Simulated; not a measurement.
# Te2Mo: S on a Te site, part 2 of 4

What does S on a Te site do to the electrons of Te2Mo (P-6m2 host)? The defect is relaxed in a supercell and its densities are compared with the perfect crystal's.

DFT PBE, scalar-relativistic, plane waves, PAW. Earlier steps stand in the parts before.

### 4 The neutral defect

Input file input.yaml:

```yaml
crystal:
  lattice:
    - [7.120464, 12.333008, 0.0]
    - [14.24093, 0.0, 0.0]
    - [1.780116, 3.083252, -17.524058]
  atoms:
    - { symbol: S, position: [0.896777676, 0.4167852637, 0.0787488452], spin: 0.2 }
    - { symbol: Te, position: [0.1365656929, 0.417126128, 0.1028204189] }
    - { symbol: Te, position: [0.1365004991, 0.1706224544, 0.1028212815] }
    - { symbol: Te, position: [0.3903999998, 0.9168164964, 0.1043120537] }
    - { symbol: Te, position: [0.6409207253, 0.915687566, 0.1041749386] }
    - { symbol: Te, position: [0.8902412995, 0.9168148583, 0.1043213159] }
    - { symbol: Te, position: [0.1398899625, 0.9174368037, 0.1047852989] }
    - { symbol: Te, position: [0.6445494232, 0.6625782928, 0.1027832669] }
    - { symbol: Te, position: [0.891114785, 0.6625721153, 0.102783297] }
    - { symbol: Te, position: [0.1398763566, 0.6664589496, 0.104779858] }
    - { symbol: Te, position: [0.390404568, 0.4167000666, 0.1043043218] }
    - { symbol: Te, position: [0.6445456749, 0.417138893, 0.1028002553] }
    - { symbol: Te, position: [0.38929248, 0.1673246552, 0.1041754982] }
    - { symbol: Te, position: [0.64093048, 0.1673173731, 0.1041747131] }
    - { symbol: Te, position: [0.8911677444, 0.1706274408, 0.102764243] }
    - { symbol: Te, position: [0.3909061261, 0.6664512591, 0.104779486] }
    - { symbol: Te, position: [0.691905042, 0.416925056, 0.8974236486] }
    - { symbol: Te, position: [0.9442149537, 0.41683005, 0.8888784633] }
    - { symbol: Te, position: [0.9422437592, 0.166588972, 0.8974370269] }
    - { symbol: Te, position: [0.1918575492, 0.91670443, 0.8984329098] }
    - { symbol: Te, position: [0.4417165629, 0.9167845443, 0.8986143744] }
    - { symbol: Te, position: [0.6917831853, 0.9171561278, 0.8978392646] }
    - { symbol: Te, position: [0.9417863333, 0.916773626, 0.8986075881] }
    - { symbol: Te, position: [0.4417486866, 0.66682361, 0.8984167189] }
    - { symbol: Te, position: [0.6919015581, 0.6667652095, 0.8974352273] }
    - { symbol: Te, position: [0.942230444, 0.6667924227, 0.8974269255] }
    - { symbol: Te, position: [0.192168162, 0.4168782395, 0.8974065573] }
    - { symbol: Te, position: [0.4417493782, 0.4168302674, 0.898614292] }
    - { symbol: Te, position: [0.1921726647, 0.1665762695, 0.8973958421] }
    - { symbol: Te, position: [0.4422945447, 0.1666143386, 0.8978421106] }
    - { symbol: Te, position: [0.6918049269, 0.1665766944, 0.8978418963] }
    - { symbol: Te, position: [0.1918541682, 0.6668165749, 0.8984240531] }
    - { symbol: Mo, position: [0.4998752883, 0.5004075996, 0.001390301] }
    - { symbol: Mo, position: [0.7575967607, 0.4964368547, -0.0018910301], spin: 0.2 }
    - { symbol: Mo, position: [0.7498491192, 0.2502148718, 0.0002479238] }
    - { symbol: Mo, position: [-0.0002973127, 0.0005623856, 0.0014011478] }
    - { symbol: Mo, position: [0.2486435977, 0.0005721502, 0.001411368] }
    - { symbol: Mo, position: [0.4995296255, 0.0002374448, 0.0013043116] }
    - { symbol: Mo, position: [0.7491912493, 0.0002214281, 0.0013136004] }
    - { symbol: Mo, position: [0.2493098616, 0.7501167416, 0.0017484089] }
    - { symbol: Mo, position: [0.499878413, 0.7493695725, 0.0013876172] }
    - { symbol: Mo, position: [0.7498208245, 0.7498594263, 0.0002394208] }
    - { symbol: Mo, position: [-0.0033756957, 0.4964288196, -0.0018971939], spin: 0.2 }
    - { symbol: Mo, position: [0.2486606139, 0.5004097616, 0.0013990804] }
    - { symbol: Mo, position: [-0.0034208727, 0.2574751278, -0.0019146888], spin: 0.2 }
    - { symbol: Mo, position: [0.2494444864, 0.2502304383, 0.0002614633] }
    - { symbol: Mo, position: [0.4995464805, 0.2498902095, 0.001303092] }
    - { symbol: Mo, position: [-0.0002985666, 0.7493666033, 0.0013890241] }
magnetization:
  spin_polarized: true
basis:
  ecutwfc: 420
  fft_grid_basis: typed
kpoints:
  mp_grid: { grid: [1, 1, 1] }
hamiltonian:
  xc: pbe
  pseudopotentials: { kind: paw }
scf:
  occupations: { method: gaussian, width: 0.05 }
output:
  forces: true
  stress: false
  eigenvalues: true
  bader: true
  write_density: true
  volumetric_format: npy
  populations: true
```

Command:

```
> dft run input.yaml --threads 8 --pin off --max-ram 16384MiB --backend cpu --events-out ev --progress --plain --runs-dir out
```

The log of the run:

```text
Warning: RAYON_NUM_THREADS=8 ignored (pool sized by the plan → 8); use --threads N
Engine: dft, x86_64-unknown-linux-gnu
Pseudopotentials: kind: paw
Pseudopotential: S, paw, valence charge 6, recommended cutoff 420 eV (normal), S.paw
Pseudopotential: Te, paw, valence charge 16, recommended cutoff 420 eV (normal), Te.paw
Pseudopotential: Mo, paw, valence charge 14, recommended cutoff 420 eV (normal), Mo.paw
Functional definition: PBE
  parameter kappa = 0.804
  parameter beta = 0.06672455060314922
  exchange = pbe_x(kappa = kappa, mu = beta*pi^2/3)
  correlation = pbe_c(beta = beta)
Crystal: 48 atoms, lattice volume = 3077.812 Å³
Basis set: ecut = 420 eV, 60145 PW (Γ), exchange–correlation on 192×192×240 points (8 copies of the dense FFT grid, shifted against one another)
Bands: 437, of which v1, the nominal top of the filled ones, is band 363 counted from 1 (362 counted from 0)
Symmetry: 1 space group operations
Space group: P1 (ITA 1), of the structure as read, at distance tolerance 1.5e-4 Å
Magnetic group: BNS 1.1 (UNI 1), of the structure as read, at distance tolerance 1.5e-4 Å
k-points: 1
Non-local potential: S, projectors of the file, l = 0: 2, l = 1: 2, l = 2: 2
Non-local potential: Te, projectors of the file, l = 0: 2, l = 1: 2, l = 2: 2, l = 3: 2
Non-local potential: Mo, projectors of the file, l = 0: 3, l = 1: 2, l = 2: 2, l = 3: 1
PAW form: soft (Blöchl's): semilocal exchange-correlation on the pseudo side does not see the compensation charge
PAW one-centre angular grid: S, 110 points (default); XC on 64 Gauss nodes
PAW one-centre angular grid: Te, 590 points (default); XC on 64 Gauss nodes
PAW one-centre angular grid: Mo, 590 points (default); XC on 64 Gauss nodes
Initial density: superposition of atomic densities (neutral atoms: chi_scale 0, normalization atom)
Starting moments: Σ|m| = 0.8 μB on 4 of 48 sites
Initial wavefunctions: pseudopotential atomic-orbital guess
Functional: x = pbe(κ = 0.804, μ = 0.2195149727645171), c = pbe(β = 0.06672455060314922)
SCF iter   1: F=—  HF=-296601.987812 eV  |F-HF|=—  |Δ(HF+E_count)|=         —  Δρ=1.59e-2 (↑1.59e-2 ↓1.55e-2)  dr2=4.22e1  dr2_m=2.69e-2  M=0.000 μB ∫|m|=0.171 μB  β_m=0.30  ethr=3.10e-3  ⟨swp⟩=8.0  Hψ=3637  notcnv=0  defer=10
Mixer restart at iter 1: flushing history
preconditioner: auto → Resta (q_TF=auto, 2.145 Å⁻¹)  ε∞=3.4  [insulator: Δε(μ)=1.729 eV  Ē_g=7.377 eV  σ=0.050 eV  W_gap=1.00  n_scr=500 (ndim 8)  ℏωp=11.4 eV  f_vac=0.574  D(μ)=0.00/eV (n_scr^D=0)  ε∞_Penn≈3.4  vacuum switching on, ρ_ref=3.9e-3 e/Å³]
spin=Collinear: Resta preconditioning applied to the charge; magnetization (m = ρ↑ − ρ↓) channel mixes plain (no charge-response kernel on spin).
SCF iter   2: F=—  HF=-296594.476334 eV  |F-HF|=—  |Δ(HF+E_count)|=    7.51e0  Δρ=7.62e-3 (↑7.62e-3 ↓7.29e-3)  dr2=1.47e1  dr2_m=1.39e-2  M=0.000 μB ∫|m|=0.141 μB  β_m=0.36  ethr=3.10e-3  ⟨swp⟩=3.0  Hψ=1276  notcnv=0  defer=108
[... 15 lines left out ...]
SCF iter  18: F=—  HF=-296591.332818 eV  |F-HF|=—  |Δ(HF+E_count)|=   1.68e-8  Δρ=7.42e-7 (↑5.87e-7 ↓7.42e-7)  dr2=1.35e-7  dr2_m=1.65e-9  M=0.000 μB ∫|m|=0.001 μB  β_m=0.34  ethr=1.38e-11  ⟨swp⟩=15.0  Hψ=3838  notcnv=0
SCF iter  19: F=—  HF=-296591.332818 eV  |F-HF|=—  |Δ(HF+E_count)|=   4.77e-9  Δρ=4.21e-7 (↑4.21e-7 ↓3.81e-7)  dr2=2.55e-8  dr2_m=1.14e-9  M=0.000 μB ∫|m|=0.000 μB  β_m=0.44  ethr=1.38e-11  ⟨swp⟩=3.0  Hψ=1653  notcnv=0
SCF iter  20: F=-296591.332818 eV  HF=-296591.332818 eV  |F-HF|=2.89e-8  |Δ(HF+E_count)|=   1.13e-8  Δρ=3.68e-7 (↑2.84e-7 ↓3.68e-7)  dr2=3.41e-8  dr2_m=4.99e-10  M=0.000 μB ∫|m|=0.000 μB  ethr=3.51e-12  ⟨swp⟩=2.0  Hψ=1608  notcnv=0
SCF 1 converged in 20 iterations: F = -296591.332818 eV  dr2 = 3.41e-8
iteration 20: the least curvature of the free energy that was read at this close is 0.392 (0.476 in the run's own bands): not negative
WARN: the starting moments were not kept: the SCF closed with an absolute magnetisation of 3.0e-4 μB, where they sum to 0.8 μB in size (4 sites). That is at most 0.1 of that sum. Measured as dr2_m measures the in/out step, that magnetisation stands 1.1e-9 eV from none, at or under the dr2_threshold of 1.0e-7 eV: it is no larger than a step whose dr2_m would equal this threshold. The system may hold no moment; this SCF shows only that its start led to no more than that. To try another start: raise the starting moments (crystal.atoms[].spin, magnetization.per_species, magnetization.initial_magnetization, or on a non-collinear deck that types none of these the spinor_matrix: blocks that start its atoms; where the total moment is fixed, keep their sum and leave initial_magnetization as it is; typed ones take the place of any that the run laid by itself, positive ones on a crystal's lanthanoids without a Hubbard term where scf.initial_density.shell_occupations: [] is typed) or, if the notice of its spin-set hold's release reads "site moments contracting" or "site moments show no strong build", lengthen the hold (scf.mixing.spin_hold: { on: { confirm: 4 } }). Each may lead to a state that holds a moment. A second SCF, from the converged charge density, with the starting moments and any scf.initial_density.shell_occupations laid on it anew, would have followed, and was not run: the deck does not ask for one (magnetization.retry_lost_moments is false, the default). To let it run, set magnetization.retry_lost_moments: true and run the deck again, where that key's refused combinations let it; where memory then withholds it, that run's warning says so.
SCF converged after 20 iterations
Magnetization: 0.0000 μB (363.0000 up, 363.0000 down)
Absolute magnetization: 0.0003 μB (∫|ρ↑−ρ↓|, with the PAW one-centre terms)
Spin contamination: 0.0000 ħ² per cell (⟨S²⟩ above its minimum at these occupations)
Per-site moments (μB) at R_I (Å): [(-1.4907100530333275e-6, 0.9984259043054428), (8.819481187687796e-7, 1.127395367680675), (8.782638545855065e-7, 1.1274686196675197), (1.4813095715023757e-7, 1.1289405425009325), (-1.9416122386337417e-7, 1.1293693667000406), (1.5047593828307515e-7, 1.1289532380539755), (3.302495060924676e-7, 1.1278157454270465), (8.79368941066915e-7, 1.1274072073209118), (8.763200270482221e-7, 1.127458528495536), (3.185969817681232e-7, 1.127809605710987), (1.4804861162879075e-7, 1.128952434604868), (8.77985235673598e-7, 1.1274730644410111), (-1.8718423644353493e-7, 1.1294088261359105), (-1.878623231532232e-7, 1.129395134109789), (8.807899371758169e-7, 1.1274032533431972), (3.273042502472332e-7, 1.1278818028449853), (8.946640918070987e-7, 1.1277291586969291), (-1.8101766492704385e-6, 1.131493782698946), (8.960619197728219e-7, 1.127595401927126), (3.6329522397204756e-7, 1.1272778395964687), (1.6173115025766326e-7, 1.1279620694210466), (-1.8466869549285322e-7, 1.1279592537810743), (1.6391957968074763e-7, 1.1279625083834193), (3.6109629909071526e-7, 1.1273181729866353), (8.945034729575649e-7, 1.127649803038525), (8.913997283535294e-7, 1.1276588553474398), (8.974045589225478e-7, 1.1276368552764156), (1.617648532421663e-7, 1.1279628693458101), (8.929809496636675e-7, 1.1276672002048755), (-1.7622622591560246e-7, 1.127852741463221), (-1.7929733029371503e-7, 1.1279378312520285), (3.508417197393319e-7, 1.127263340678925), (-7.741450034071853e-6, 1.1273218209109166), (1.0721853672165875e-5, 0.9984530427246451), (-1.888530771528139e-5, 1.1274032533431972), (-7.819351575720877e-6, 1.127283857418266), (-7.709188043861351e-6, 1.1272778395964687), (1.2476450727189195e-5, 1.1279620694210466), (1.2441829656926737e-5, 1.1279625083834193), (1.3443363253507553e-5, 1.1296037531154772), (-7.765519922863213e-6, 1.1273181729866353), (-1.8868114459477584e-5, 1.1274072073209118), (1.0678778056350283e-5, 0.9984285723816657), (-7.662347930033297e-6, 1.127293403528499), (1.0748566866796646e-5, 0.9984259043054428), (-1.8939215164840625e-5, 1.127395367680675), (1.2376826208459475e-5, 1.1279628693458101), (-7.675120529720614e-6, 1.127263340678925)]
Free energy (F): -296591.332818 eV
Harris-Foulkes:  -296591.332818 eV  (|F-HF|=2.89e-8)
Internal energy: -296591.332818 eV  (E = F + TS)
E sigma→0 (E₀):  -296591.332818 eV
Fermi energy:    2.272397 eV
--- Per-component energies (eV) ---
  E_band       = -16550.729019
  E_kinetic    = 12762.531173
  E_local      = -424344.805286  (includes V_loc(G=0)·N_el)
  E_nonlocal   = -7285.615116
  E_hartree    = 211698.520846
  E_xc         = -6881.594215
  E_vxc        = -6974.343161  (∫ρ·V_xc dr)
  E_paw        = -196366.970750  (= ΣΔE_a)
  E_vpaw       = -14105.519506  (= ΣTr[D̂ρ^β])
  E_aug_tail   = -0.005057  (compensation charges beyond the density's cutoff)
  E_ewald      = 113826.605587
  E_smearing   = -0.000000  (= −TS)
  E_closure    = 0.000000  (closes the sum)
  Σ components = -296591.332818   (vs F -296591.332818, Δ=0.00e0)
--- Forces (eV/Å), atoms counted from 1 ---
  atom   1  S     -0.00043263    -0.00105911    -0.00969537
  atom   2  Te     0.01078474    -0.01831888     0.00911396
  atom   3  Te    -0.00982916    -0.01562708     0.01086563
  atom   4  Te    -0.00744829    -0.00535878    -0.00178570
  atom   5  Te     0.00080835    -0.00178453     0.00591508
  atom   6  Te     0.00141875     0.00991740    -0.00032672
  atom   7  Te     0.00059861    -0.00038363    -0.00202022
  atom   8  Te    -0.01840763     0.00172366     0.00501302
  atom   9  Te    -0.00982545     0.01579941     0.00649894
  atom  10  Te    -0.00063159     0.00094466    -0.00116520
  atom  11  Te     0.00718690    -0.00483560    -0.00232905
  atom  12  Te     0.02025883     0.00249687     0.00878695
  atom  13  Te     0.00035870     0.00302678     0.00498421
  atom  14  Te    -0.00100293    -0.00098188     0.00553907
  atom  15  Te     0.00593639     0.01238169     0.00289505
  atom  16  Te    -0.00030061    -0.00014286     0.00054783
  atom  17  Te     0.01765969     0.00623092    -0.00149094
  atom  18  Te    -0.00289043     0.00132669     0.02437643
  atom  19  Te     0.01424166     0.01301802     0.00302167
  atom  20  Te    -0.00565435     0.00212214    -0.00067577
  atom  21  Te    -0.00859997    -0.00205899    -0.00172471
  atom  22  Te     0.00033726    -0.00299391    -0.00490647
  atom  23  Te     0.00000510     0.01099578    -0.00292876
  atom  24  Te    -0.00022466    -0.00693056    -0.00246247
  atom  25  Te    -0.01475263     0.00442853     0.00290378
  atom  26  Te    -0.01265472     0.01357399     0.00087740
  atom  27  Te     0.00703488    -0.02159792    -0.00312047
  atom  28  Te     0.00765269    -0.00379233    -0.00110575
  atom  29  Te    -0.00607192    -0.02458403    -0.00561839
  atom  30  Te     0.00066777     0.00658278    -0.00500683
  atom  31  Te    -0.00157083    -0.00332033    -0.00515082
  atom  32  Te     0.00556181     0.00306684    -0.00073408
  atom  33  Mo    -0.01147905     0.00980767     0.00208773
  atom  34  Mo    -0.00282947     0.03025575    -0.01904216
  atom  35  Mo     0.01196133     0.00342628    -0.00160311
  atom  36  Mo     0.00150292    -0.01590947     0.00280975
  atom  37  Mo     0.01737669     0.00612221     0.00338991
  atom  38  Mo    -0.00148215     0.00104751     0.00008454
  atom  39  Mo     0.00111308     0.00306196     0.00041550
  atom  40  Mo    -0.00020545     0.00284061     0.00233565
  atom  41  Mo     0.01081638     0.00731668     0.00178696
  atom  42  Mo    -0.00998302     0.00628116    -0.00232317
  atom  43  Mo    -0.02827150    -0.01633940    -0.01729416
  atom  44  Mo    -0.01664747     0.00603476     0.00257409
  atom  45  Mo     0.02880468    -0.00907169    -0.01573318
  atom  46  Mo     0.00014280    -0.01168838    -0.00068461
  atom  47  Mo     0.00053138    -0.00029346     0.00016590
  atom  48  Mo    -0.00156654    -0.01675853     0.00190500
  max |Σ_I F_I| component: 3.40e-5 eV/Å
--- Band table (eV) ---
[... 2 lines left out ...]
--- Löwdin populations: 48 sites ---
  site symbol       q [e]    m [muB]
     0      S      6.1403    -0.0000
     1     Te     15.8850     0.0000
     2     Te     15.8851     0.0000
     3     Te     15.8940     0.0000
     4     Te     15.8895    -0.0000
     5     Te     15.8941     0.0000
     6     Te     15.8871     0.0000
     7     Te     15.8848     0.0000
     8     Te     15.8849     0.0000
     9     Te     15.8872     0.0000
    10     Te     15.8939     0.0000
    11     Te     15.8851     0.0000
    12     Te     15.8895    -0.0000
    13     Te     15.8895    -0.0000
    14     Te     15.8847     0.0000
    15     Te     15.8873     0.0000
    16     Te     15.8922     0.0000
    17     Te     15.8983    -0.0000
    18     Te     15.8921     0.0000
    19     Te     15.8878     0.0000
    20     Te     15.8904     0.0000
    21     Te     15.8907    -0.0000
    22     Te     15.8905     0.0000
    23     Te     15.8880     0.0000
    24     Te     15.8920     0.0000
    25     Te     15.8922     0.0000
    26     Te     15.8922     0.0000
    27     Te     15.8904     0.0000
    28     Te     15.8924     0.0000
    29     Te     15.8906    -0.0000
    30     Te     15.8907    -0.0000
    31     Te     15.8879     0.0000
    32     Mo     14.0246    -0.0000
    33     Mo     13.9514     0.0000
    34     Mo     14.0283    -0.0000
    35     Mo     14.0246    -0.0000
    36     Mo     14.0246    -0.0000
    37     Mo     14.0276     0.0000
    38     Mo     14.0277     0.0000
    39     Mo     14.0266     0.0000
    40     Mo     14.0246    -0.0000
    41     Mo     14.0283    -0.0000
    42     Mo     13.9514     0.0000
    43     Mo     14.0246    -0.0000
    44     Mo     13.9514     0.0000
    45     Mo     14.0284    -0.0000
    46     Mo     14.0276     0.0000
    47     Mo     14.0247    -0.0000
  spilling = 0.004246 (of n_electrons = 726.000000)
--- Bader charges: 48 sites ---
  site symbol  charge [e]  shift [e]    m [muB]
     0      S     -0.7670     0.0010     0.0000
     1     Te     -0.2950     0.0003     0.0000
     2     Te     -0.2950     0.0003     0.0000
     3     Te     -0.3102     0.0003     0.0000
     4     Te     -0.3078     0.0003     0.0000
     5     Te     -0.3103     0.0003     0.0000
     6     Te     -0.3058     0.0003     0.0000
     7     Te     -0.2949     0.0003     0.0000
     8     Te     -0.2949     0.0003     0.0000
     9     Te     -0.3057     0.0003     0.0000
    10     Te     -0.3102     0.0003     0.0000
    11     Te     -0.2950     0.0003     0.0000
    12     Te     -0.3078     0.0003     0.0000
    13     Te     -0.3078     0.0003     0.0000
    14     Te     -0.2949     0.0003     0.0000
    15     Te     -0.3057     0.0003     0.0000
    16     Te     -0.3087     0.0003     0.0000
    17     Te     -0.2893     0.0003     0.0000
    18     Te     -0.3086     0.0003     0.0000
    19     Te     -0.3060     0.0003     0.0000
    20     Te     -0.3076     0.0003     0.0000
    21     Te     -0.3088     0.0003     0.0000
    22     Te     -0.3077     0.0003     0.0000
    23     Te     -0.3061     0.0003     0.0000
    24     Te     -0.3086     0.0003     0.0000
    25     Te     -0.3087     0.0003     0.0000
    26     Te     -0.3086     0.0003     0.0000
    27     Te     -0.3076     0.0003     0.0000
    28     Te     -0.3087     0.0003     0.0000
    29     Te     -0.3087     0.0003     0.0000
    30     Te     -0.3087     0.0003     0.0000
    31     Te     -0.3061     0.0003     0.0000
    32     Mo      0.6173     0.0005     0.0000
    33     Mo      0.7371     0.0007     0.0000
    34     Mo      0.6144     0.0006     0.0000
    35     Mo      0.6173     0.0005     0.0000
    36     Mo      0.6174     0.0005     0.0000
    37     Mo      0.6149     0.0005     0.0000
    38     Mo      0.6149     0.0005     0.0000
    39     Mo      0.6134     0.0005     0.0000
    40     Mo      0.6173     0.0005     0.0000
    41     Mo      0.6144     0.0006     0.0000
    42     Mo      0.7371     0.0007     0.0000
    43     Mo      0.6173     0.0005     0.0000
    44     Mo      0.7371     0.0007     0.0000
    45     Mo      0.6144     0.0006     0.0000
    46     Mo      0.6149     0.0005     0.0000
    47     Mo      0.6173     0.0005     0.0000
  estimated error of the sums over rays = 6.5e-4 e
```

Wall time 6.8 min (8 threads of Intel Xeon Platinum 8488C (Sapphire Rapids), shared host); peak memory 6.8 GiB.

Density of the defect cell less that of the perfect one in a lattice plane of the grid's cell (edges 14.24 and 17.88 Å, at 0.417 of the third edge), which holds S and Te.

Values in e/Å³, 12 rows by 10 columns:
```
 -0.09   0.00  -0.20   0.00   0.17   0.00   0.00  -0.24   0.00  -1.43
  0.13   0.00   0.01   0.00  -0.01  -0.01   0.00   0.01   0.00   0.09
  0.00   0.00   0.00   0.00   0.00   0.00   0.00   0.00   0.00   0.00
  0.00   0.00   0.00   0.00   0.00   0.00   0.00   0.00   0.00   0.00
  0.00   0.00   0.00   0.00   0.00   0.00   0.00   0.00   0.00   0.00
  0.00   0.00   0.00   0.00   0.00   0.00   0.00   0.00   0.00   0.00
  0.00   0.00   0.00   0.00   0.00   0.00   0.00   0.00   0.00   0.00
  0.00   0.00   0.00   0.00   0.00   0.00   0.00   0.00   0.00   0.00
  0.00   0.00   0.00   0.00   0.00   0.00   0.00   0.00   0.00   0.00
 -0.01   0.03  -0.01   0.01   0.04   0.00  -0.01   0.02  -0.09  -0.31
 -0.05   0.60  -0.25   0.00  -1.03   0.00  -0.54   0.28  -0.05 -10.13
  0.11  -0.01   0.00  -0.02   0.00  -0.01   0.00  -0.01   0.17   0.06
```
Columns run along the first of these edges and rows up along the second, over one cell in 10 and 12 even steps from the bottom left corner. Atoms in the plane (fractional): S at (0.90, 0.08), Te at (0.14, 0.10), Te at (0.39, 0.10), Te at (0.64, 0.10), Te at (0.69, 0.90), Te at (0.94, 0.89), Te at (0.19, 0.90), Te at (0.44, 0.90).

(Part 2 of 4 ends here.)
